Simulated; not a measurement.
**SiO2: checks on the settings of a gradient run**

Aim: follow the field gradients at the nuclei of SiO2 through further changes. The cell is a COD entry (perhaps calculated rather than measured). Its positions were relaxed in an earlier run. Planned: a check of grid; a check of width with method with xc.

Method: DFT, PBE, plane-wave PAW, default files, scalar-relativistic, as far as a step names no other.

### Step 1. The system as given

The structure is tetragonal, space group P4_32_12 (No. 96). The conventional cell has a = 4.933 Å, b = 4.933 Å, c = 6.465 Å, α = 90.00°, β = 90.00°, γ = 90.00°. Si (site symmetry 2) has 4 O at 1.63 Å as nearest neighbours. O (site symmetry 1) is surrounded by 2 Si at 1.63 Å.

As a file:

```
Si O
1.0
     4.93290    0.00000    0.00000
     0.00000    4.93290    0.00000
     0.00000    0.00000    6.46450
Si O
4 8
Direct
  0.81690 0.81690 0.50000
  0.68310 0.31690 0.25000
  0.18310 0.18310 0.00000
  0.31690 0.68310 0.75000
  0.26926 0.36366 0.79999
  0.13634 0.76926 0.54999
  0.73074 0.63634 0.29999
  0.86366 0.23074 0.04999
  0.76926 0.13634 0.45001
  0.63634 0.73074 0.70001
  0.23074 0.86366 0.95001
  0.36366 0.26926 0.20001
```

The earlier run gave: gap on the mesh 5.65 eV, largest force 0.011 eV/Å, pressure 2.7 GPa.

The printed gradients, by site:

| site | atoms | first shell | V_zz (10²¹ V/m²) | η | C_Q (MHz) |
| --- | --- | --- | --- | --- | --- |
| Si | 1, 2, 3, 4 | 4 O at 1.63 Å | 0.60 | 0.06 | – |
| O | 5, 6, 7, 8, … | 2 Si at 1.63 Å, angle 137° | 9.06 | 0.32 | -5.61 (¹⁷O) |

C_Q = eQV_zz/h, which is 24.18 MHz for Q = 1 b and V_zz = 10²¹ V/m²; η = (V_xx − V_yy)/V_zz. Q values from Pyykkö, Mol. Phys. 116, 1328 (2018). A dash under C_Q marks elements without a common quadrupolar isotope.

### Step 2. Trying other settings (kpoints.mp_grid.grid = [3, 3, 2])

input.yaml reads:

```yaml
crystal:
  lattice:
    - [4.9329, 0.0, 0.0]
    - [0.0, 4.9329, 0.0]
    - [0.0, 0.0, 6.4645]
  atoms:
    - { symbol: Si, position: [0.8168962261, 0.8168962261, 0.5] }
    - { symbol: Si, position: [0.6831037739, 0.3168962261, 0.25] }
    - { symbol: Si, position: [0.1831037739, 0.1831037739, 0.0] }
    - { symbol: Si, position: [0.3168962261, 0.6831037739, 0.75] }
    - { symbol: O, position: [0.2692597711, 0.363664596, 0.7999874972] }
    - { symbol: O, position: [0.136335404, 0.7692597711, 0.5499874972] }
    - { symbol: O, position: [0.7307402289, 0.636335404, 0.2999874972] }
    - { symbol: O, position: [0.863664596, 0.2307402289, 0.0499874972] }
    - { symbol: O, position: [0.7692597711, 0.136335404, 0.4500125028] }
    - { symbol: O, position: [0.636335404, 0.7307402289, 0.7000125028] }
    - { symbol: O, position: [0.2307402289, 0.863664596, 0.9500125028] }
    - { symbol: O, position: [0.363664596, 0.2692597711, 0.2000125028] }
kpoints:
  mp_grid: { grid: [3, 3, 2] }
scf:
  occupations: { method: fermi_dirac, width: 0.02 }
hamiltonian:
  xc: pbe
  pseudopotentials: { kind: paw }
output:
  forces: true
  stress: true
  populations: true
  efg: { quadrupole_moments_barn: { O: -0.02558 }, contact_densities: true }
```

Launch:

```sh
dft run input.yaml --threads 1 --pin off --max-ram 2560MiB --backend cpu --events-out ev --progress --plain --runs-dir out
```

Output:

```text
Warning: RAYON_NUM_THREADS=1 ignored (pool sized by the plan → 1); use --threads N
Engine: dft, x86_64-unknown-linux-gnu
Pseudopotentials: kind: paw
Pseudopotential: Si, paw, valence charge 4, recommended cutoff 420 eV (normal), Si.paw
Pseudopotential: O, paw, valence charge 6, recommended cutoff 420 eV (normal), O.paw
Functional definition: PBE
  parameter kappa = 0.804
  parameter beta = 0.06672455060314922
  exchange = pbe_x(kappa = kappa, mu = beta*pi^2/3)
  correlation = pbe_c(beta = beta)
Crystal: 12 atoms, lattice volume = 157.304 Å³
Basis set: ecut = 420 eV, 3097 PW (Γ), exchange–correlation on 72×72×90 points (8 copies of the dense FFT grid, shifted against one another)
Bands: 44, of which v1, the nominal top of the filled ones, is band 32 counted from 1 (31 counted from 0)
Symmetry: 8 space group operations
Space group: P43212 (ITA 96), of the structure as read, at distance tolerance 5.4e-5 Å
k-points: 6 of 18
Non-local potential: Si, projectors of the file, l = 0: 2, l = 1: 2, l = 2: 2
Non-local potential: O, projectors of the file, l = 0: 2, l = 1: 2, l = 2: 1
PAW form: soft (Blöchl's): semilocal exchange-correlation on the pseudo side does not see the compensation charge
PAW one-centre angular grid: Si, 110 points (default); XC on 64 Gauss nodes
PAW one-centre angular grid: O, 110 points (default); XC on 64 Gauss nodes
Initial density: superposition of atomic densities (neutral atoms: chi_scale 0, normalization atom), corrected by the library's trained network
Initial wavefunctions: pseudopotential atomic-orbital guess
Functional: x = pbe(κ = 0.804, μ = 0.2195149727645171), c = pbe(β = 0.06672455060314922)
SCF iter   1: F=—  HF=-7096.114156 eV  |F-HF|=—  |Δ(HF+E_count)|=         —  Δρ=1.20e-3  dr2=6.26e-4  ethr=1.77e-3  ⟨swp⟩=6.5  Hψ=1245  notcnv=0  defer=6
preconditioner: auto → Resta (q_TF=auto, 2.349 Å⁻¹)  ε∞=3.0  [insulator: Δε(μ)=5.650 eV  Ē_g=16.726 eV  σ=0.020 eV  W_gap=1.00  n_scr=36 (ndim 8)  ℏωp=23.7 eV  f_vac=0.149  D(μ)=0.00/eV (n_scr^D=0)  ε∞_Penn≈3.0]
SCF iter   2: F=—  HF=-7096.119570 eV  |F-HF|=—  |Δ(HF+E_count)|=   5.41e-3  Δρ=6.85e-4  dr2=2.77e-4  ethr=9.78e-7  ⟨swp⟩=3.0  Hψ=625  notcnv=0  defer=31
SCF iter   3: F=—  HF=-7096.120314 eV  |F-HF|=—  |Δ(HF+E_count)|=   7.44e-4  Δρ=2.59e-4  dr2=4.65e-5  ethr=4.33e-7  ⟨swp⟩=2.0  Hψ=372  notcnv=0  defer=31
SCF iter   4: F=—  HF=-7096.120081 eV  |F-HF|=—  |Δ(HF+E_count)|=   2.33e-4  Δρ=5.92e-5  dr2=3.20e-6  ethr=7.26e-8  ⟨swp⟩=2.0  Hψ=423  notcnv=0  defer=31
SCF iter   5: F=—  HF=-7096.120084 eV  |F-HF|=—  |Δ(HF+E_count)|=   3.16e-6  Δρ=2.77e-5  dr2=8.28e-7  ethr=5.00e-9  ⟨swp⟩=2.0  Hψ=364  notcnv=0  defer=31
SCF iter   6: F=-7096.120085 eV  HF=-7096.120085 eV  |F-HF|=1.30e-8  |Δ(HF+E_count)|=   6.59e-7  Δρ=2.76e-6  dr2=1.52e-8  ethr=1.56e-10  ⟨swp⟩=10.2  Hψ=1374  notcnv=0
SCF 1 converged in 6 iterations: F = -7096.120085 eV  dr2 = 1.52e-8
SCF converged after 6 iterations
Free energy (F): -7096.120085 eV
Harris-Foulkes:  -7096.120085 eV  (|F-HF|=1.30e-8)
Internal energy: -7096.120085 eV  (E = F + TS)
E sigma→0 (E₀):  -7096.120085 eV
Fermi energy:    5.065755 eV
--- Per-component energies (eV) ---
  E_band       = -297.693627
  E_kinetic    = 1608.045084
  E_local      = -4060.315349  (includes V_loc(G=0)·N_el)
  E_nonlocal   = 480.273447
  E_hartree    = 1464.094431
  E_xc         = -817.152109
  E_vxc        = -948.481161  (∫ρ·V_xc dr)
  E_paw        = -3324.122065  (= ΣΔE_a)
  E_vpaw       = -305.424802  (= ΣTr[D̂ρ^β])
  E_aug_tail   = 0.020731  (compensation charges beyond the density's cutoff)
  E_ewald      = -2446.964255
  E_smearing   = -0.000000  (= −TS)
  E_closure    = -0.000000  (closes the sum)
  Σ components = -7096.120085   (vs F -7096.120085, Δ=0.00e0)
--- Forces (eV/Å), atoms counted from 1 ---
  atom   1  Si    -0.00081784    -0.00081784     0.00000000
  atom   2  Si     0.00081784    -0.00081784     0.00000000
  atom   3  Si     0.00081784     0.00081784     0.00000000
  atom   4  Si    -0.00081784     0.00081784     0.00000000
  atom   5  O     -0.00482895     0.00982658     0.00092943
  atom   6  O     -0.00982658    -0.00482895     0.00092943
  atom   7  O      0.00482895    -0.00982658     0.00092943
  atom   8  O      0.00982658     0.00482895     0.00092943
  atom   9  O     -0.00482895    -0.00982658    -0.00092943
  atom  10  O     -0.00982658     0.00482895    -0.00092943
  atom  11  O      0.00482895     0.00982658    -0.00092943
  atom  12  O      0.00982658    -0.00482895    -0.00092943
  max |Σ_I F_I| component: 6.07e-18 eV/Å
--- Stress (GPa, compression-positive) ---
        1.912327       0.000000       0.000000
        0.000000       1.912327       0.000000
        0.000000       0.000000       4.336787
  P = ⅓ Tr σ = 2.7205 GPa (27.205 kbar)
--- PAW observables at the nuclei: V_zz in 10²¹ V/m², potentials from the cell's mean, atoms counted from 1 ---
  atom   1  Si V_zz =    +0.602270   η = 0.0594   by run symmetry: allowed
            electrostatic potential = -1354.476336 V   contact ρ = 12801.639185 e/Å³
  atom   2  Si V_zz =    +0.602270   η = 0.0594   by run symmetry: allowed
            electrostatic potential = -1354.476336 V   contact ρ = 12801.639185 e/Å³
  atom   3  Si V_zz =    +0.602270   η = 0.0594   by run symmetry: allowed
            electrostatic potential = -1354.476336 V   contact ρ = 12801.639185 e/Å³
  atom   4  Si V_zz =    +0.602270   η = 0.0594   by run symmetry: allowed
            electrostatic potential = -1354.476336 V   contact ρ = 12801.639185 e/Å³
  atom   5  O  V_zz =    +9.063777   η = 0.3223   by run symmetry: allowed   C_q = -5.6061 MHz
            electrostatic potential = -618.858560 V   contact ρ = 2154.058013 e/Å³
  atom   6  O  V_zz =    +9.063777   η = 0.3223   by run symmetry: allowed   C_q = -5.6061 MHz
            electrostatic potential = -618.858560 V   contact ρ = 2154.058013 e/Å³
  atom   7  O  V_zz =    +9.063777   η = 0.3223   by run symmetry: allowed   C_q = -5.6061 MHz
            electrostatic potential = -618.858560 V   contact ρ = 2154.058013 e/Å³
  atom   8  O  V_zz =    +9.063777   η = 0.3223   by run symmetry: allowed   C_q = -5.6061 MHz
            electrostatic potential = -618.858560 V   contact ρ = 2154.058013 e/Å³
  atom   9  O  V_zz =    +9.063777   η = 0.3223   by run symmetry: allowed   C_q = -5.6061 MHz
            electrostatic potential = -618.858560 V   contact ρ = 2154.058013 e/Å³
  atom  10  O  V_zz =    +9.063777   η = 0.3223   by run symmetry: allowed   C_q = -5.6061 MHz
            electrostatic potential = -618.858560 V   contact ρ = 2154.058013 e/Å³
  atom  11  O  V_zz =    +9.063777   η = 0.3223   by run symmetry: allowed   C_q = -5.6061 MHz
            electrostatic potential = -618.858560 V   contact ρ = 2154.058013 e/Å³
  atom  12  O  V_zz =    +9.063777   η = 0.3223   by run symmetry: allowed   C_q = -5.6061 MHz
            electrostatic potential = -618.858560 V   contact ρ = 2154.058013 e/Å³
--- Band table (eV; the first three rows and the last of 6) ---
  k-point 0: bands = ["-17.2298", "-16.2527", "-16.2527", "-15.1121", "-15.1121", "-15.1115", "-15.0963", "-15.0787", "-6.9439", "-4.8714", "-4.8714", "-3.4590", "-3.3592", "-3.3592", "-2.8249", "-2.6451", "-0.8385", "-0.8142", "-0.8142", "-0.1373", "0.0128", "0.4508", "0.5273", "0.6358", "0.6358", "0.7042", "0.9216", "0.9216", "1.3708", "1.7278", "1.7278", "2.2386", "7.8929", "11.0613", "11.0613", "11.6903", "11.6903", "11.6944", "12.8375", "12.9423", "13.5549", "13.5549", "14.1191", "14.1751"]
  k-point 1: bands = ["-16.9537", "-16.9537", "-15.4602", "-15.4602", "-15.1082", "-15.1082", "-15.1069", "-15.1069", "-6.2858", "-6.2858", "-3.7635", "-3.7635", "-3.2045", "-3.2045", "-2.9613", "-2.9613", "-0.6652", "-0.6652", "-0.3755", "-0.3755", "0.1770", "0.1770", "0.5346", "0.5346", "0.5399", "0.5399", "1.0407", "1.0407", "1.4815", "1.4815", "1.8268", "1.8268", "9.3090", "9.3090", "11.4042", "11.4042", "12.2490", "12.2490", "12.9493", "12.9493", "13.2008", "13.2008", "13.9705", "13.9705"]
  k-point 2: bands = ["-16.9948", "-16.4984", "-16.0010", "-15.4375", "-15.1369", "-15.1188", "-15.1004", "-15.0986", "-6.4497", "-5.4457", "-4.3492", "-3.6282", "-3.2827", "-3.0462", "-2.9521", "-2.6818", "-1.0915", "-0.6933", "-0.5934", "-0.1770", "-0.0362", "0.0373", "0.3343", "0.3511", "0.6911", "0.9062", "0.9825", "1.2770", "1.3324", "1.5985", "1.6283", "1.9650", "9.0275", "10.9244", "11.3074", "11.3096", "11.3886", "12.3426", "12.5478", "12.6848", "12.6929", "13.0928", "13.2389", "14.0039"]
  k-point 5: bands = ["-16.6018", "-16.6018", "-15.8853", "-15.8853", "-15.1569", "-15.1569", "-15.1200", "-15.1200", "-5.6649", "-5.6649", "-4.3243", "-4.3243", "-2.8026", "-2.8026", "-2.7323", "-2.7323", "-0.9996", "-0.9996", "-0.4388", "-0.4388", "-0.2652", "-0.2652", "0.3929", "0.3929", "0.7700", "0.7700", "0.9156", "0.9156", "1.4468", "1.4468", "1.9296", "1.9296", "10.4929", "10.4929", "11.6033", "11.6033", "11.9388", "11.9388", "12.2309", "12.2309", "12.7343", "12.7343", "13.1171", "13.1171"]
--- Löwdin populations: 12 sites ---
  site symbol       q [e]
     0     Si      2.2122
     1     Si      2.2122
     2     Si      2.2122
     3     Si      2.2122
     4      O      6.7836
     5      O      6.7836
     6      O      6.7836
     7      O      6.7836
     8      O      6.7836
     9      O      6.7836
    10      O      6.7836
    11      O      6.7836
  spilling = 0.013783 (of n_electrons = 64.000000)
```

It took 2.6 s on 1 thread of an x86-64 CPU, shared host; peak memory 0.44 GiB.

State: gap on the mesh 5.65 eV, largest force 0.011 eV/Å, pressure 2.7 GPa.

Against step 1 (V_zz in 10²¹ V/m²):

```csv
site,atoms,"V_zz, PBE relaxed","V_zz, new settings","η, PBE relaxed","η, new settings"
Si,"1, 2, 3, …",0.60,0.60,0.06,0.06
O,"5, 6, 7, …",9.06,9.06,0.32,0.32
```

The sizes of the gradients above 0.15 moved by less than 0.1 % at any site. The free energy moved by +0.1 meV/atom. These settings are under the usual standard, though here the error is small.

(Continued in part 2 of 2.)
